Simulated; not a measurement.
# Ti2O: a line through an energy map, part 2 of 2

Aim: follow the energy of Ti2O (P-3m1, No. 164; 3 atoms in the cell) along one coordinate, c/a of the conventional cell, with the other held at volume per atom = 11.634 Å³.

DFT PBE+U, scalar-relativistic, plane waves, PAW. The steps go on from the part before.

**7. Grid point (11.634 Å³, 1.843)**

The input, input.yaml:

```yaml
crystal:
  lattice:
    - [2.7963418419, 0.0, 0.0]
    - [-1.3981709209, 2.4217030727, 0.0]
    - [0.0, 0.0, 5.1539376487]
  atoms:
    - { symbol: Ti, position: [0.6666666667, 0.3333333333, 0.2688408498] }
    - { symbol: Ti, position: [0.3333333333, 0.6666666667, 0.7311591502] }
    - { symbol: O, position: [0.0, 0.0, 0.0] }
basis:
  ecutwfc: 520.0
kpoints:
  mp_grid: { grid: [18, 18, 10] }
hamiltonian:
  xc: pbe
  pseudopotentials: { kind: paw, paw: { folder: soft_1 } }
  hubbard: { sites: [{ species: Ti, l: d, u_eff: 4.0 }] }
scf:
  occupations: { method: gaussian, width: 0.15 }
output:
  forces: true
  stress: true
  eigenvalues: true
```

The run is started by

```bash
dft run input.yaml --threads 2 --pin off --max-ram 4096MiB --backend cpu --events-out ev --progress --plain --runs-dir out
```

Log:

```text
Warning: RAYON_NUM_THREADS=2 ignored (pool sized by the plan → 2); use --threads N
Ti: projections on atomic orbitals take those of the free atom [Ne] 3s2 3p6 3d2 4s2, of charge +0.00 (hamiltonian.pseudopotentials.projection_atoms); the dataset's partial waves leave at most 4.5e-7 of an orbital's norm unspanned inside its sphere
O: projections on atomic orbitals take those of the free atom [He] 2s2 2p4, of charge +0.00 (hamiltonian.pseudopotentials.projection_atoms); the dataset's partial waves leave at most 1.9e-8 of an orbital's norm unspanned inside its sphere
Engine: dft, aarch64-unknown-linux-gnu
Pseudopotentials: kind: paw
Pseudopotential: Ti, paw, valence charge 12, recommended cutoff 420 eV (normal), <dir>
Pseudopotential: O, paw, valence charge 6, recommended cutoff 420 eV (normal), <dir>
Functional definition: PBE
  parameter kappa = 0.804
  parameter beta = 0.06672455060314922
  exchange = pbe_x(kappa = kappa, mu = beta*pi^2/3)
  correlation = pbe_c(beta = beta)
Crystal: 3 atoms, lattice volume = 34.902 Å³
Basis set: ecut = 520 eV, 931 PW (Γ), exchange–correlation on 48×48×80 points (8 copies of the dense FFT grid, shifted against one another)
Bands: 19, of which v1, the nominal top of the filled ones, is band 15 counted from 1 (14 counted from 0)
Symmetry: 12 space group operations
Space group: P-3m1 (ITA 164), of the structure as read, at distance tolerance 3.3e-5 Å
k-points: 330 of 3240
Non-local potential: Ti, projectors of the file, l = 0: 3, l = 1: 2, l = 2: 3, l = 3: 1
Non-local potential: O, projectors of the file, l = 0: 2, l = 1: 2, l = 2: 1
PAW form: soft (Blöchl's): semilocal exchange-correlation on the pseudo side does not see the compensation charge
PAW one-centre angular grid: Ti, 590 points (default); XC on 64 Gauss nodes
PAW one-centre angular grid: O, 110 points (default); XC on 64 Gauss nodes
Initial density: superposition of atomic densities (chi_scale 0.1, normalization cell, long waves of neutral atoms under a Hubbard term (reshape's long-wave potential 0.27 eV rms, cloud 2.26 Å wide))
Initial wavefunctions: pseudopotential atomic-orbital guess
Functional: x = pbe(κ = 0.804, μ = 0.2195149727645171), c = pbe(β = 0.06672455060314922)
SCF iter   1: F=—  HF=-5564.521943 eV  |F-HF|=—  |Δ(HF+E_count)|=         —  Δρ=1.47e-1  dr2=1.83e1  ethr=3.10e-3  ⟨swp⟩=3.8  Hψ=23973  notcnv=0
preconditioner: auto → Kerker (q_TF=auto, 2.660 Å⁻¹)  [metal: Δε(μ)=0.011 eV  Ē_g=6.976 eV  σ=0.150 eV  W_gap=0.04  n_scr=10 (ndim 8)  ℏωp=23.5 eV  f_vac=0.000  D(μ)=1.17/eV (n_scr^D=4)]
SCF iter   2: F=—  HF=-5562.438222 eV  |F-HF|=—  |Δ(HF+E_count)|=    2.08e0  Δρ=6.22e-2  dr2=4.48e0  ethr=3.10e-3  ⟨swp⟩=2.6  Hψ=12901  notcnv=0
SCF iter   3: F=—  HF=-5561.809905 eV  |F-HF|=—  |Δ(HF+E_count)|=   6.28e-1  Δρ=3.49e-2  dr2=2.14e0  ethr=3.10e-3  ⟨swp⟩=2.0  Hψ=12283  notcnv=0
SCF iter   4: F=—  HF=-5561.281572 eV  |F-HF|=—  |Δ(HF+E_count)|=   5.28e-1  Δρ=1.26e-2  dr2=1.37e-1  ethr=3.10e-3  ⟨swp⟩=2.9  Hψ=10673  notcnv=0
SCF iter   5: F=—  HF=-5561.259776 eV  |F-HF|=—  |Δ(HF+E_count)|=   2.18e-2  Δρ=4.77e-3  dr2=6.33e-3  ethr=4.56e-4  ⟨swp⟩=2.0  Hψ=10893  notcnv=0
SCF iter   6: F=—  HF=-5561.261012 eV  |F-HF|=—  |Δ(HF+E_count)|=   1.24e-3  Δρ=1.42e-3  dr2=5.07e-4  ethr=2.11e-5  ⟨swp⟩=2.0  Hψ=8268  notcnv=0
SCF iter   7: F=—  HF=-5561.261208 eV  |F-HF|=—  |Δ(HF+E_count)|=   1.96e-4  Δρ=5.46e-4  dr2=6.83e-5  ethr=1.69e-6  ⟨swp⟩=2.1  Hψ=9151  notcnv=0
SCF iter   8: F=—  HF=-5561.261232 eV  |F-HF|=—  |Δ(HF+E_count)|=   2.38e-5  Δρ=1.42e-4  dr2=5.33e-6  ethr=2.28e-7  ⟨swp⟩=2.1  Hψ=10685  notcnv=0
SCF iter   9: F=—  HF=-5561.261233 eV  |F-HF|=—  |Δ(HF+E_count)|=   8.54e-7  Δρ=5.35e-5  dr2=9.86e-7  ethr=1.78e-8  ⟨swp⟩=2.0  Hψ=10757  notcnv=0
SCF iter  10: F=—  HF=-5561.261232 eV  |F-HF|=—  |Δ(HF+E_count)|=   1.69e-7  Δρ=1.81e-5  dr2=1.02e-7  ethr=3.29e-9  ⟨swp⟩=2.6  Hψ=10660  notcnv=0
SCF iter  11: F=-5561.261232 eV  HF=-5561.261232 eV  |F-HF|=1.10e-9  |Δ(HF+E_count)|=   7.15e-9  Δρ=3.90e-6  dr2=3.23e-9  ethr=3.33e-10  ⟨swp⟩=5.5  Hψ=25307  notcnv=0
SCF 1 converged in 11 iterations: F = -5561.261232 eV  dr2 = 3.23e-9
SCF converged after 11 iterations
Free energy (F): -5561.261232 eV
Harris-Foulkes:  -5561.261232 eV  (|F-HF|=1.10e-9)
Internal energy: -5561.240964 eV  (E = F + TS)
E sigma→0 (E₀):  -5561.251098 eV
Entropy (-TS):   -0.020268 eV (-6.756 meV/atom)
Fermi energy:    16.429535 eV
--- Per-component energies (eV) ---
  E_band       = -239.468769
  E_kinetic    = 735.324383
  E_local      = -1816.785448  (includes V_loc(G=0)·N_el)
  E_nonlocal   = 173.052592
  E_hartree    = 720.235951
  E_xc         = -306.642012
  E_vxc        = -386.091750  (∫ρ·V_xc dr)
  E_hubbard    = 7.974494  (on-site DFT+U / exact-exchange correction)
  E_vhub       = 4.633010  (the Hubbard potential's part of the band-sum identity)
  E_paw        = -2246.739809  (= ΣΔE_a)
  E_vpaw       = -390.072941  (= ΣTr[D̂ρ^β])
  E_aug_tail   = 0.000156  (compensation charges beyond the density's cutoff)
  E_ewald      = -2827.661271
  E_smearing   = -0.020268  (= −TS)
  E_closure    = -0.000000  (closes the sum)
  Σ components = -5561.261232   (vs F -5561.261232, Δ=0.00e0)
--- Forces (eV/Å), atoms counted from 1 ---
  atom   1  Ti    -0.00000000    -0.00000000     0.52048684
  atom   2  Ti     0.00000000     0.00000000    -0.52048684
  atom   3  O      0.00000000    -0.00000000     0.00000000
  max |Σ_I F_I| component: 2.22e-16 eV/Å
--- Stress (GPa, compression-positive) ---
       26.843567       0.000000       0.000000
       -0.000000      26.843567      -0.000000
        0.000000      -0.000000      -0.304984
  P = ⅓ Tr σ = 17.7941 GPa (177.941 kbar)
--- Band table (eV; the first three rows and the last of 330) ---
  k-point 0: bands = ["-41.4711", "-41.3658", "-18.1422", "-17.5069", "-17.2709", "-17.2709", "-17.2246", "-17.2246", "-4.9904", "8.4095", "10.9755", "10.9755", "11.8433", "15.7789", "15.9910", "17.0840", "17.0840", "17.6763", "17.6763"]
  k-point 1: bands = ["-41.4692", "-41.3683", "-18.1275", "-17.5230", "-17.2703", "-17.2703", "-17.2251", "-17.2251", "-4.9859", "8.3568", "10.9720", "10.9720", "11.9645", "15.5314", "16.2120", "17.0618", "17.0618", "17.7180", "17.7180"]
  k-point 2: bands = ["-41.4639", "-41.3753", "-18.0848", "-17.5692", "-17.2688", "-17.2688", "-17.2266", "-17.2266", "-4.9742", "8.2289", "10.9628", "10.9628", "12.2900", "15.1796", "16.4772", "17.0098", "17.0098", "17.8264", "17.8264"]
  k-point 329: bands = ["-41.2727", "-41.2727", "-17.8487", "-17.8487", "-17.8055", "-17.8001", "-17.5378", "-17.5378", "-4.1265", "8.6931", "8.6931", "9.2724", "15.4059", "15.7208", "15.7208", "17.7189", "18.0576", "18.0576", "19.3079"]
Occupation matrices written to <dir>
```

Run time: 25 s. Hardware: 2 threads of Arm Neoverse N1, shared host; peak memory 0.73 GiB.

On the map this point reads 135 meV/atom.

**8. Grid point (11.634 Å³, 1.958)**

Changes to input.yaml since step 7:

```diff
@@ -2,5 +2,5 @@
   lattice:
-    - [2.7963418419, 0.0, 0.0]
-    - [-1.3981709209, 2.4217030727, 0.0]
-    - [0.0, 0.0, 5.1539376487]
+    - [2.7403503733, 0.0, 0.0]
+    - [-1.3701751866, 2.3732130385, 0.0]
+    - [0.0, 0.0, 5.366702171]
   atoms:
```

The run is started by

```bash
dft run input.yaml --threads 2 --pin off --max-ram 4096MiB --backend cpu --events-out ev --progress --plain --runs-dir out
```

Log:

```text
[... 38 lines left out ...]
SCF 1 converged in 11 iterations: F = -5560.982293 eV  dr2 = 1.01e-8
SCF converged after 11 iterations
Free energy (F): -5560.982293 eV
Harris-Foulkes:  -5560.982293 eV  (|F-HF|=3.73e-9)
Internal energy: -5560.962271 eV  (E = F + TS)
E sigma→0 (E₀):  -5560.972282 eV
Entropy (-TS):   -0.020022 eV (-6.674 meV/atom)
Fermi energy:    16.318372 eV
--- Per-component energies (eV) ---
  E_band       = -238.268236
  E_kinetic    = 736.032816
  E_local      = -1825.420988  (includes V_loc(G=0)·N_el)
  E_nonlocal   = 173.374019
  E_hartree    = 724.940512
  E_xc         = -306.673764
  E_vxc        = -386.127314  (∫ρ·V_xc dr)
  E_hubbard    = 7.927419  (on-site DFT+U / exact-exchange correction)
  E_vhub       = 4.527385  (the Hubbard potential's part of the band-sum identity)
  E_paw        = -2246.991967  (= ΣΔE_a)
  E_vpaw       = -390.535385  (= ΣTr[D̂ρ^β])
  E_aug_tail   = 0.000168  (compensation charges beyond the density's cutoff)
  E_ewald      = -2824.150485
  E_smearing   = -0.020022  (= −TS)
  E_closure    = 0.000000  (closes the sum)
  Σ components = -5560.982293   (vs F -5560.982293, Δ=0.00e0)
--- Forces (eV/Å), atoms counted from 1 ---
  atom   1  Ti    -0.00000000    -0.00000000     0.24824447
  atom   2  Ti     0.00000000     0.00000000    -0.24824447
  atom   3  O     -0.00000000     0.00000000     0.00000000
  max |Σ_I F_I| component: 2.78e-17 eV/Å
--- Stress (GPa, compression-positive) ---
       30.315357       0.000000       0.000000
        0.000000      30.315357      -0.000000
        0.000000      -0.000000      -5.445820
  P = ⅓ Tr σ = 18.3950 GPa (183.950 kbar)
--- Band table (eV; the first three rows and the last of 330) ---
  k-point 0: bands = ["-41.4976", "-41.4118", "-18.1596", "-17.6163", "-17.2024", "-17.2024", "-17.1707", "-17.1707", "-4.8465", "8.4934", "11.5156", "11.5156", "11.5788", "15.5036", "15.6731", "17.0093", "17.0093", "17.5719", "17.5719"]
  k-point 1: bands = ["-41.4962", "-41.4139", "-18.1469", "-17.6299", "-17.2021", "-17.2021", "-17.1711", "-17.1711", "-4.8428", "8.4384", "11.5129", "11.5129", "11.6997", "15.2497", "15.8903", "16.9917", "16.9917", "17.6054", "17.6054"]
  k-point 2: bands = ["-41.4921", "-41.4198", "-18.1102", "-17.6690", "-17.2013", "-17.2013", "-17.1719", "-17.1719", "-4.8331", "8.3064", "11.5061", "11.5061", "12.0211", "14.8960", "16.1296", "16.9512", "16.9512", "17.6887", "17.6887"]
  k-point 329: bands = ["-41.2745", "-41.2745", "-17.8555", "-17.8555", "-17.8343", "-17.8305", "-17.6018", "-17.6018", "-3.8282", "8.9159", "8.9159", "9.3971", "15.3618", "15.6874", "15.6874", "17.4442", "18.1018", "18.1018", "19.1995"]
Occupation matrices written to <dir>
```

Run time: 26 s. Hardware: 2 threads of Arm Neoverse N1, shared host; peak memory 0.72 GiB.

Energy on the map's scale: 228 meV/atom.

**9. What came out**

This closing draws on all 2 parts.

```
c/a of the conventional cell  step  energy (meV/atom)  slope (meV/atom per unit)  pressure (GPa)  largest force on an atom (eV/Å)
                       1.361     3                266                      −1697           19.13                             1.69
                       1.446     4                147                      −1106           17.99                             0.97
                       1.536     5                 74                       −525           17.21                             0.35
                       1.633     6                 50                         −3           16.91                             0.15
                       1.735     –                 72                        420           17.16                             0.46
                       1.843     7                135                        713           17.79                             0.52
                       1.958     8                228                        884           18.39                             0.25
```

Energies count from the relaxed crystal. Rows without a step come from runs not printed here or follow by symmetry. Slopes come from the forces (and the stress, where the cell changes), not from differences of energies.

Of the points computed the energy is lowest at 1.633, 50 meV/atom from the zero. A fit to energies and slopes at the lowest point and its two neighbours puts the minimum at 1.6330, with a curvature of about 4800 meV/atom per (unit)². The highest point computed, at 1.361, lies 217 meV/atom above the lowest. This is one cut through a surface in two coordinates; the map's lowest point lies off it. Spin polarisation is off in the runs that give these values; a magnetic solution could lie lower.
